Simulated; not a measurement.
# Ni3Pb2S2: a trial structure relaxed, part 4 of 4

Aim: relax Ni3Pb2S2 from this start, structure reported for this formula (R-3m, No. 166), and see where it ends.

DFT PBE, scalar-relativistic, plane waves, PAW. The steps go on from the part before.

## 5. Full relaxation

Contents of input.yaml:

```yaml
crystal:
  lattice:
    - [2.847964647, 1.6442731556, 4.5779042875]
    - [-2.847964647, 1.6442731556, 4.5779042875]
    - [0.0, -3.2885463111, 4.5779042875]
  atoms:
    - { symbol: Ni, position: [0.5, 0.0, 0.0] }
    - { symbol: Ni, position: [0.0, 0.0, 0.5] }
    - { symbol: Ni, position: [0.0, 0.5, 0.0] }
    - { symbol: Pb, position: [0.0, 0.0, 0.0] }
    - { symbol: Pb, position: [0.5, 0.5, 0.5] }
    - { symbol: S, position: [0.7288537928, 0.7288537928, 0.7288537928] }
    - { symbol: S, position: [0.2711462072, 0.2711462072, 0.2711462072] }
basis:
  ecutwfc: 420
kpoints:
  mp_grid: { grid: [12, 12, 12] }
hamiltonian:
  xc: pbe
scf:
  occupations: { method: gaussian, width: 0.1 }
output:
  forces: true
  stress: true
  eigenvalues: true
relax:
  adjacent_minimum: "off"
  f_tol: 0.01
  max_steps: 80
  cell: { stress_tol: 0.05 }
```

Launch:

```sh
$ dft run input.yaml --threads 1 --pin off --max-ram 2560MiB --backend cpu --events-out ev --progress --plain --runs-dir out
```

Standard output:

```text
Warning: RAYON_NUM_THREADS=1 ignored (pool sized by the plan → 1); use --threads N
Engine: dft, x86_64-unknown-linux-gnu
Pseudopotentials: kind: paw
Pseudopotential: Ni, paw, valence charge 18, recommended cutoff 420 eV (normal), Ni.paw
Pseudopotential: Pb, paw, valence charge 14, recommended cutoff 420 eV (normal), Pb.paw
Pseudopotential: S, paw, valence charge 6, recommended cutoff 420 eV (normal), S.paw
Functional definition: PBE
  parameter kappa = 0.804
  parameter beta = 0.06672455060314922
  exchange = pbe_x(kappa = kappa, mu = beta*pi^2/3)
  correlation = pbe_c(beta = beta)
Crystal: 7 atoms, lattice volume = 128.625 Å³
Basis set: ecut = 420 eV, 2547 PW (Γ), exchange–correlation on 80×80×80 points (8 copies of the dense FFT grid, shifted against one another)
Bands: 57, of which v1, the nominal top of the filled ones, is band 47 counted from 1 (46 counted from 0)
Symmetry: 12 space group operations
Space group: R-3m (ITA 166), of the structure as read, at distance tolerance 5.0e-5 Å
k-points: 189 of 1728
Non-local potential: Ni, projectors of the file, l = 0: 3, l = 1: 2, l = 2: 3, l = 3: 1
Non-local potential: Pb, projectors of the file, l = 0: 2, l = 1: 2, l = 2: 2, l = 3: 2
Non-local potential: S, projectors of the file, l = 0: 2, l = 1: 2, l = 2: 2
PAW form: soft (Blöchl's): semilocal exchange-correlation on the pseudo side does not see the compensation charge
PAW one-centre angular grid: Ni, 590 points (default); XC on 64 Gauss nodes
PAW one-centre angular grid: Pb, 590 points (default); XC on 64 Gauss nodes
PAW one-centre angular grid: S, 110 points (default); XC on 64 Gauss nodes
Initial density: superposition of atomic densities (neutral atoms: chi_scale 0, normalization atom), corrected by the library's trained network
Initial wavefunctions: pseudopotential atomic-orbital guess
Functional: x = pbe(κ = 0.804, μ = 0.2195149727645171), c = pbe(β = 0.06672455060314922)
SCF iter   1: F=—  HF=-43138.388227 eV  |F-HF|=—  |Δ(HF+E_count)|=         —  Δρ=2.34e-3  dr2=2.86e-3  ethr=1.77e-3  ⟨swp⟩=7.8  Hψ=44675  notcnv=0  defer=22
preconditioner: auto → Kerker (q_TF=auto, 2.589 Å⁻¹)  [metal: Δε(μ)=0.002 eV  Ē_g=11.177 eV  σ=0.100 eV  W_gap=0.01  n_scr=32 (ndim 8)  ℏωp=27.4 eV  f_vac=0.000  D(μ)=3.33/eV (n_scr^D=14)]
SCF iter   2: F=—  HF=-43138.388309 eV  |F-HF|=—  |Δ(HF+E_count)|=   8.23e-5  Δρ=1.45e-3  dr2=1.86e-3  ethr=3.04e-6  ⟨swp⟩=2.1  Hψ=21138  notcnv=0  defer=24
SCF iter   3: F=—  HF=-43138.388336 eV  |F-HF|=—  |Δ(HF+E_count)|=   2.67e-5  Δρ=3.88e-4  dr2=3.02e-4  ethr=1.98e-6  ⟨swp⟩=2.4  Hψ=14365  notcnv=0  defer=24
SCF iter   4: F=—  HF=-43138.388307 eV  |F-HF|=—  |Δ(HF+E_count)|=   2.89e-5  Δρ=1.19e-4  dr2=5.81e-5  ethr=3.22e-7  ⟨swp⟩=2.4  Hψ=15450  notcnv=0  defer=24
SCF iter   5: F=—  HF=-43138.388294 eV  |F-HF|=—  |Δ(HF+E_count)|=   1.33e-5  Δρ=1.06e-4  dr2=1.62e-5  ethr=6.18e-8  ⟨swp⟩=2.2  Hψ=13680  notcnv=0  defer=24
SCF iter   6: F=—  HF=-43138.388290 eV  |F-HF|=—  |Δ(HF+E_count)|=   3.30e-6  Δρ=3.47e-5  dr2=1.26e-6  ethr=1.72e-8  ⟨swp⟩=2.1  Hψ=12709  notcnv=0  defer=24
SCF iter   7: F=-43138.388290 eV  HF=-43138.388290 eV  |F-HF|=8.40e-9  |Δ(HF+E_count)|=   1.30e-7  Δρ=5.91e-6  dr2=4.34e-8  ethr=1.06e-10  ⟨swp⟩=9.4  Hψ=59638  notcnv=0
SCF 1 converged in 7 iterations: F = -43138.388290 eV  dr2 = 4.34e-8
relax step   1: F+E_penalty+E_count = -43138.38829007 eV  Δ(F+E_penalty+E_count) = +0.000e0 eV  max|allowed force component| = 1.947e-3 eV/Å  Δτ_max = 0.0000 Å  P = +0.140 GPa  Ω = 128.625 Å³  (7 SCF iters, dr2 threshold 1.00e-7 eV, accepted)
Crystal: 7 atoms, lattice volume = 129.134 Å³
Basis set: ecut = 420 eV, 2571 PW (Γ), exchange–correlation on 80×80×80 points (8 copies of the dense FFT grid, shifted against one another)
Initial density: handed on by an earlier stage of this run
Initial wavefunctions: those handed on with the density
iter 1 solved again at ethr=1.56e-6 eV; its pass at ethr=3.10e-3 eV (dr2=1.47e-3 eV) is discarded
SCF iter   1: F=—  HF=-43138.388552 eV  |F-HF|=—  |Δ(HF+E_count)|=         —  Δρ=1.09e-3  dr2=1.67e-3  ethr=1.56e-6  ⟨swp⟩=2.0  Hψ=47146  notcnv=0
preconditioner: auto → Kerker (q_TF=auto, 2.588 Å⁻¹)  [metal: Δε(μ)=0.003 eV  Ē_g=11.161 eV  σ=0.100 eV  W_gap=0.01  n_scr=32 (ndim 8)  ℏωp=27.3 eV  f_vac=0.000  D(μ)=3.33/eV (n_scr^D=14)]
SCF iter   2: F=—  HF=-43138.388430 eV  |F-HF|=—  |Δ(HF+E_count)|=   1.22e-4  Δρ=3.88e-4  dr2=3.49e-4  ethr=1.56e-6  ⟨swp⟩=1.0  Hψ=10773  notcnv=0
SCF iter   3: F=—  HF=-43138.388385 eV  |F-HF|=—  |Δ(HF+E_count)|=   4.51e-5  Δρ=1.82e-4  dr2=7.28e-5  ethr=3.72e-7  ⟨swp⟩=1.0  Hψ=10773  notcnv=0
SCF iter   4: F=—  HF=-43138.388372 eV  |F-HF|=—  |Δ(HF+E_count)|=   1.36e-5  Δρ=6.53e-5  dr2=5.78e-6  ethr=7.74e-8  ⟨swp⟩=1.3  Hψ=10880  notcnv=0
SCF iter   5: F=—  HF=-43138.388371 eV  |F-HF|=—  |Δ(HF+E_count)|=   7.43e-7  Δρ=2.44e-5  dr2=7.86e-7  ethr=6.14e-9  ⟨swp⟩=2.0  Hψ=14968  notcnv=0
SCF iter   6: F=-43138.388371 eV  HF=-43138.388371 eV  |F-HF|=2.16e-8  |Δ(HF+E_count)|=  8.51e-10  Δρ=5.36e-6  dr2=8.22e-8  ethr=1.48e-10  ⟨swp⟩=6.6  Hψ=47592  notcnv=0
SCF 2 converged in 6 iterations: F = -43138.388371 eV  dr2 = 8.22e-8
relax step   2: F+E_penalty+E_count = -43138.38837079 eV  Δ(F+E_penalty+E_count) = -8.072e-5 eV  max|allowed force component| = 9.899e-3 eV/Å  Δτ_max = 0.0049 Å  P = -0.071 GPa  Ω = 129.134 Å³  energy of the carried Pulay correction = -9.959e-5 eV  (6 SCF iters, dr2 threshold 1.39e-7 eV, accepted)
Crystal: 7 atoms, lattice volume = 128.960 Å³
iter 1 solved again at ethr=1.79e-7 eV; its pass at ethr=3.10e-3 eV (dr2=1.69e-4 eV) is discarded
SCF iter   1: F=—  HF=-43138.388488 eV  |F-HF|=—  |Δ(HF+E_count)|=         —  Δρ=3.65e-4  dr2=1.90e-4  ethr=1.79e-7  ⟨swp⟩=2.4  Hψ=45381  notcnv=0
preconditioner: auto → Kerker (q_TF=auto, 2.588 Å⁻¹)  [metal: Δε(μ)=0.001 eV  Ē_g=11.167 eV  σ=0.100 eV  W_gap=0.00  n_scr=32 (ndim 8)  ℏωp=27.4 eV  f_vac=0.000  D(μ)=3.33/eV (n_scr^D=14)]
SCF iter   2: F=—  HF=-43138.388485 eV  |F-HF|=—  |Δ(HF+E_count)|=   2.94e-6  Δρ=1.30e-4  dr2=4.06e-5  ethr=1.79e-7  ⟨swp⟩=1.0  Hψ=10773  notcnv=0
SCF iter   3: F=—  HF=-43138.388465 eV  |F-HF|=—  |Δ(HF+E_count)|=   2.00e-5  Δρ=5.89e-5  dr2=8.20e-6  ethr=4.32e-8  ⟨swp⟩=1.0  Hψ=10773  notcnv=0
SCF iter   4: F=—  HF=-43138.388464 eV  |F-HF|=—  |Δ(HF+E_count)|=   5.53e-7  Δρ=2.01e-5  dr2=5.57e-7  ethr=8.73e-9  ⟨swp⟩=1.2  Hψ=10823  notcnv=0
SCF iter   5: F=—  HF=-43138.388464 eV  |F-HF|=—  |Δ(HF+E_count)|=   8.05e-8  Δρ=6.75e-6  dr2=6.57e-8  ethr=5.93e-10  ⟨swp⟩=2.0  Hψ=15010  notcnv=0
SCF iter   6: F=-43138.388464 eV  HF=-43138.388464 eV  |F-HF|=1.82e-9  |Δ(HF+E_count)|=   1.80e-9  Δρ=1.72e-6  dr2=7.29e-9  ethr=1.68e-11  ⟨swp⟩=5.8  Hψ=44679  notcnv=0
SCF 3 converged in 6 iterations: F = -43138.388464 eV  dr2 = 7.29e-9
relax step   3: F+E_penalty+E_count = -43138.38846392 eV  Δ(F+E_penalty+E_count) = -9.313e-5 eV  max|allowed force component| = 5.354e-3 eV/Å  Δτ_max = 0.0017 Å  P = -0.002 GPa  Ω = 128.960 Å³  energy of the carried Pulay correction = -6.586e-5 eV  (6 SCF iters, dr2 threshold 1.58e-8 eV, accepted)
Initial wavefunctions: pseudopotential atomic-orbital guess (no wavefunctions were taken with the density)
iter 1 solved again at ethr=9.39e-7 eV; its pass at ethr=3.10e-3 eV (dr2=8.83e-4 eV) is discarded
SCF iter   1: F=—  HF=-43138.388258 eV  |F-HF|=—  |Δ(HF+E_count)|=         —  Δρ=1.56e-4  dr2=6.68e-7  ethr=9.39e-7  ⟨swp⟩=3.2  Hψ=68985  notcnv=0
eigensolver tolerance schedule: the retry pair's looser diagonalisation over-reported the residual by 1320.11 of it (diagonalisation noise at 0.67 of the residual, at the tolerance the schedule requests for it); recorded, not acted on — ethr = c·dr2/N_el stays at c = 1.0e-1
preconditioner: auto → Kerker (q_TF=auto, 2.588 Å⁻¹)  [metal: Δε(μ)=0.004 eV  Ē_g=11.167 eV  σ=0.100 eV  W_gap=0.02  n_scr=32 (ndim 8)  ℏωp=27.4 eV  f_vac=0.000  D(μ)=3.34/eV (n_scr^D=14)]
SCF iter   2: F=—  HF=-43138.388458 eV  |F-HF|=—  |Δ(HF+E_count)|=   2.00e-4  Δρ=7.92e-5  dr2=1.73e-7  ethr=7.11e-10  ⟨swp⟩=2.7  Hψ=20968  notcnv=0
SCF iter   3: F=—  HF=-43138.388529 eV  |F-HF|=—  |Δ(HF+E_count)|=   7.04e-5  Δρ=2.04e-6  dr2=3.90e-9  ethr=1.85e-10  ⟨swp⟩=2.1  Hψ=12280  notcnv=0
SCF iter   4: F=—  HF=-43138.388529 eV  |F-HF|=—  |Δ(HF+E_count)|=   4.74e-9  Δρ=5.39e-7  dr2=8.21e-10  ethr=4.15e-12  ⟨swp⟩=2.0  Hψ=12904  notcnv=0
SCF iter   5: F=—  HF=-43138.388529 eV  |F-HF|=—  |Δ(HF+E_count)|=  1.96e-10  Δρ=2.56e-7  dr2=2.47e-10  ethr=1.00e-12  ⟨swp⟩=1.3  Hψ=10863  notcnv=0
SCF iter   6: F=-43138.388529 eV  HF=-43138.388529 eV  |F-HF|=0.00e0  |Δ(HF+E_count)|=  7.28e-12  Δρ=1.08e-7  dr2=2.11e-11  ethr=1.00e-12  ⟨swp⟩=5.4  Hψ=44705  notcnv=0
SCF 4 converged in 6 iterations: F = -43138.388529 eV  dr2 = 2.11e-11
relax step   4: F+E_penalty+E_count = -43138.38852875 eV  Δ(F+E_penalty+E_count) = -6.483e-5 eV  max|allowed force component| = 5.343e-3 eV/Å  Δτ_max = 0.0000 Å  P = -0.002 GPa  Ω = 128.960 Å³  stress off target by 2.49e-2 GPa  SCF on the basis re-selected at this cell (its energy is not comparable with the rows above)  (6 SCF iters)
basis re-selected at this cell: Δ(F+E_penalty+E_count) = -6.483e-5 eV, ΔP = -0.000 GPa vs the last step (what re-selecting the basis moved, of the pressure what is left beyond the Pulay correction that the steps carried, after the strain that the cell walked since its last selection, with what the two solves' SCF thresholds leave and, on support functions, any second-order correction that the steps lacked; it is no measure of the basis error at this ecutwfc). This SCF's stress stands 2.49e-2 GPa from its target on what of the cell is left free (relax.cell.stress_tol is 5.00e-2 GPa) and its largest allowed force component is 5.34e-3 eV/Å (relax.f_tol is 1.00e-2 eV/Å): within both
SCF converged after 6 iterations
Free energy (F): -43138.388529 eV
Harris-Foulkes:  -43138.388529 eV  (|F-HF|=0.00e0)
Internal energy: -43138.371850 eV  (E = F + TS)
E sigma→0 (E₀):  -43138.380190 eV
Entropy (-TS):   -0.016678 eV (-2.383 meV/atom)
Fermi energy:    11.761742 eV
--- Per-component energies (eV) ---
  E_band       = -1178.369316
  E_kinetic    = 1646.891293
  E_local      = -17157.789481  (includes V_loc(G=0)·N_el)
  E_nonlocal   = 2680.837875
  E_hartree    = 7352.705666
  E_xc         = -889.187252
  E_vxc        = -766.800479  (∫ρ·V_xc dr)
  E_paw        = -26918.405651  (= ΣΔE_a)
  E_vpaw       = -2286.920856  (= ΣTr[D̂ρ^β])
  E_aug_tail   = 0.001629  (compensation charges beyond the density's cutoff)
  E_ewald      = -9853.425930
  E_smearing   = -0.016678  (= −TS)
  E_closure    = 0.000000  (closes the sum)
  Σ components = -43138.388529   (vs F -43138.388529, Δ=0.00e0)
--- Forces (eV/Å), atoms counted from 1 ---
  atom   1  Ni    -0.00000000     0.00000000     0.00000000
  atom   2  Ni     0.00000000     0.00000000     0.00000000
  atom   3  Ni     0.00000000    -0.00000000     0.00000000
  atom   4  Pb    -0.00000000    -0.00000000     0.00000000
  atom   5  Pb    -0.00000000     0.00000000    -0.00000000
  atom   6  S      0.00000000    -0.00000000    -0.00534332
  atom   7  S     -0.00000000     0.00000000     0.00534332
  max |Σ_I F_I| component: 9.25e-18 eV/Å
--- Stress (GPa, compression-positive) ---
       -0.015628       0.000000      -0.000000
        0.000000      -0.015628       0.000000
       -0.000000       0.000000       0.024946
  P = ⅓ Tr σ = -0.0021 GPa (-0.021 kbar)
--- Band table (eV; the first three rows and the last of 189) ---
  k-point 0: bands = ["-91.1277", "-91.1251", "-91.1251", "-51.8221", "-51.8030", "-51.8030", "-51.4522", "-51.4375", "-51.4375", "-51.3982", "-51.3982", "-51.3873", "-5.1750", "-5.1750", "-5.1683", "-5.1683", "-5.1644", "-5.0943", "-5.0623", "-5.0623", "-5.0216", "-5.0216", "-2.5085", "-1.1708", "2.8151", "4.0928", "6.3443", "6.4340", "6.4340", "7.8653", "8.2401", "8.2401", "9.5256", "9.5456", "9.5456", "9.6874", "9.6874", "9.9078", "10.1121", "10.1121", "10.3042", "10.3042", "10.5982", "10.7241", "10.7241", "11.1083", "11.2158", "11.7526", "11.7526", "11.7618", "14.9212", "14.9212", "15.3603", "15.3603", "15.4168", "18.4912", "21.3126"]
  k-point 1: bands = ["-91.1276", "-91.1252", "-91.1251", "-51.8218", "-51.8033", "-51.8030", "-51.4520", "-51.4377", "-51.4375", "-51.3982", "-51.3980", "-51.3875", "-5.1745", "-5.1739", "-5.1666", "-5.1664", "-5.1632", "-5.0948", "-5.0629", "-5.0627", "-5.0231", "-5.0228", "-2.4833", "-1.1870", "2.8044", "4.0504", "6.3450", "6.4168", "6.4432", "7.8198", "8.1704", "8.2580", "9.4458", "9.5107", "9.5506", "9.6347", "9.7008", "9.9622", "10.1252", "10.1382", "10.3229", "10.3886", "10.5995", "10.7379", "10.7454", "11.2033", "11.2389", "11.7843", "11.7905", "11.8690", "14.7185", "14.7697", "15.1751", "15.6070", "15.6869", "18.6454", "20.9195"]
  k-point 2: bands = ["-91.1275", "-91.1253", "-91.1251", "-51.8210", "-51.8041", "-51.8030", "-51.4513", "-51.4383", "-51.4374", "-51.3984", "-51.3977", "-51.3880", "-5.1737", "-5.1715", "-5.1614", "-5.1607", "-5.1596", "-5.0964", "-5.0650", "-5.0644", "-5.0276", "-5.0262", "-2.4090", "-1.2364", "2.7789", "3.9152", "6.3580", "6.4210", "6.4725", "7.6823", "7.9877", "8.3003", "9.2957", "9.4338", "9.5099", "9.6093", "9.7336", "10.0943", "10.1233", "10.1894", "10.3678", "10.5204", "10.6016", "10.7549", "10.7968", "11.3126", "11.3206", "11.8627", "11.8941", "12.3398", "14.3146", "14.5627", "15.0096", "16.0737", "16.0983", "18.8287", "20.1944"]
  k-point 188: bands = ["-91.1277", "-91.1251", "-91.1251", "-51.8221", "-51.8030", "-51.8030", "-51.4523", "-51.4376", "-51.4376", "-51.3982", "-51.3982", "-51.3873", "-5.1582", "-5.1580", "-5.1580", "-5.1196", "-5.1196", "-5.1077", "-5.0815", "-5.0815", "-5.0512", "-5.0512", "-1.8464", "-1.6581", "2.6362", "3.1822", "6.5080", "6.5080", "7.1081", "7.4488", "7.4488", "8.2345", "8.3426", "9.2730", "9.2730", "9.5504", "9.5504", "10.0161", "10.3105", "10.3105", "10.5806", "10.6928", "10.6928", "11.2146", "11.6879", "11.6879", "11.7118", "11.7118", "11.7667", "14.0116", "14.7565", "14.7565", "15.1365", "17.4032", "17.5435", "17.5435", "18.6939"]
--- Relaxed structure (3 steps of the walk, 3 accepted, 1 SCFs on fresh bases) ---
  F+E_penalty+E_count = -43138.38852875 eV   max|allowed force component| = 5.343e-3 eV/Å   (the final SCF, on the basis selected at the relaxed cell)
  cell:  # Å, volume = 128.9596 Å³
    - [2.8483538267383985, 1.6444978486314203, 4.588547409132316]
    - [-2.8483538267383985, 1.6444978486314203, 4.588547409132316]
    - [-2.1279974564556633e-34, -3.288995697212725, 4.588547409150277]
  atoms:
    - { symbol: Ni, position: [0.5, 0.0, 0.0] }
    - { symbol: Ni, position: [2.7755575615628914e-17, 2.7755575615628914e-17, 0.5] }
    - { symbol: Ni, position: [0.0, 0.5, 0.0] }
    - { symbol: Pb, position: [-4.511118768580142e-21, -4.511118768580156e-21, -4.51111876858019e-21] }
    - { symbol: Pb, position: [0.49999999999999994, 0.49999999999999994, 0.4999999999999999] }
    - { symbol: S, position: [0.7290929508275295, 0.7290929508275295, 0.7290929508275296] }
    - { symbol: S, position: [0.2709070491724704, 0.2709070491724704, 0.2709070491724704] }
```

Run time: 11 min. Hardware: 1 thread of AMD EPYC, shared host; peak memory 1.2 GiB.

Relaxation path:

| step | E - E(step 1) (eV/cell) | largest force component (eV/Å) | pressure (GPa) | volume (Å³) |
| --- | --- | --- | --- | --- |
| 1 | 0.0000 | 0.0019 | 0.14 | 128.63 |
| 2 | -0.0001 | 0.0099 | -0.07 | 129.13 |
| 3 | -0.0002 | 0.0054 | 0.00 | 128.96 |
| 4 | -0.0002 | 0.0053 | 0.00 | 128.96 |

Step 1 is the start. Step 4 repeats the geometry before it on a plane-wave basis chosen anew for that cell, so its energy need not be comparable with the rows above.

Lengths and angles in the start's conventional setting:

|  | before | after | change |
| --- | --- | --- | --- |
| a (Å) | 5.696 | 5.697 | 0.0 % |
| b (Å) | 5.696 | 5.697 | 0.0 % |
| c (Å) | 13.734 | 13.766 | +0.2 % |
| volume (Å³/atom) | 18.38 | 18.42 | +0.3 % |
| shortest distance (Å) | 2.182 | 2.183 | 0.0 % |
| space group (0.01 Å) | R-3m | R-3m | same |

Forces and stress were held to the start's 12 operations: a distortion of lower symmetry was not tested.

## 6. Variant: eigensolver.kind davidson

Contents of input.yaml:

```yaml
crystal:
  lattice:
    - [2.8483538267, 1.6444978486, 4.5885474091]
    - [-2.8483538267, 1.6444978486, 4.5885474091]
    - [0.0, -3.2889956972, 4.5885474092]
  atoms:
    - { symbol: Ni, position: [0.5, 0.0, 0.0] }
    - { symbol: Ni, position: [0.0, 0.0, 0.5] }
    - { symbol: Ni, position: [0.0, 0.5, 0.0] }
    - { symbol: Pb, position: [0.0, 0.0, 0.0] }
    - { symbol: Pb, position: [0.5, 0.5, 0.5] }
    - { symbol: S, position: [0.7290929508, 0.7290929508, 0.7290929508] }
    - { symbol: S, position: [0.2709070492, 0.2709070492, 0.2709070492] }
basis:
  ecutwfc: 420
kpoints:
  mp_grid: { grid: [12, 12, 12] }
hamiltonian:
  xc: pbe
scf:
  occupations: { method: gaussian, width: 0.1 }
  eigensolver: { kind: davidson }
output:
  forces: true
  eigenvalues: true
  stress: true
```

Launch:

```sh
$ dft run input.yaml --threads 1 --pin off --max-ram 2560MiB --backend cpu --events-out ev --progress --plain --runs-dir out
```

Standard output (excerpt; [...] marks lines left out):

```text
Warning: RAYON_NUM_THREADS=1 ignored (pool sized by the plan → 1); use --threads N
[...]
[... 5 set-up lines as earlier in the session ...]
[...]
Crystal: 7 atoms, lattice volume = 128.960 Å³
[...]
  atom   4  Pb     0.00000000    -0.00000000     0.00000000
  atom   5  Pb     0.00000000    -0.00000000     0.00000000
  atom   6  S      0.00000000    -0.00000000    -0.00533318
  atom   7  S      0.00000000     0.00000000     0.00533318
[...]
--- Stress (GPa, compression-positive) ---
       -0.015629       0.000000       0.000000
        0.000000      -0.015629       0.000000
       -0.000000       0.000000       0.024917
  P = ⅓ Tr σ = -0.0021 GPa (-0.021 kbar)
--- Band table (eV; the first three rows and the last of 189) ---
[...]
```

It took 3.9 min on 1 thread of AMD EPYC, shared host; peak memory 0.97 GiB.

```tsv
run	ending	energy change	pressure (GPa)	gap (eV)	force (eV/Å)	cycles	time
step 5	converged	0	0.0	0.00	0.01	-	11 min
variant	converged	0.0 meV/atom	0.0	0.00	0.01	7	3.9 min
```

Same state: the changed solver leaves the energy within 0.5 meV/atom.

## 7. Results

What follows sums up all 4 parts. Changes of volume or cell count from the first structure of part 1.

Formation energies count from the elements, computed with the same settings in runs not shown here.

```
                          quantity                                                                        value
               cell (conventional)  a = 5.697 Å, b = 5.697 Å, c = 13.766 Å, α = 90.00°, β = 90.00°, γ = 120.00°
                       space group                                                               R-3m (No. 166)
                            volume                                                                18.42 Å³/atom
                   gap on the mesh                                                                 none (metal)
formation energy from the elements                                                               -0.325 eV/atom
```

The space group stayed R-3m, and from the first guess the volume went from 17.51 to 18.42 Å³/atom. With -0.32 eV/atom it lies under the elements, which doesn't yet make it stable against other compounds of them. Spin-orbit coupling is left out for Pb. A spin-polarised run here lost its starting moments, which speaks against magnetism, though one start doesn't rule it out.
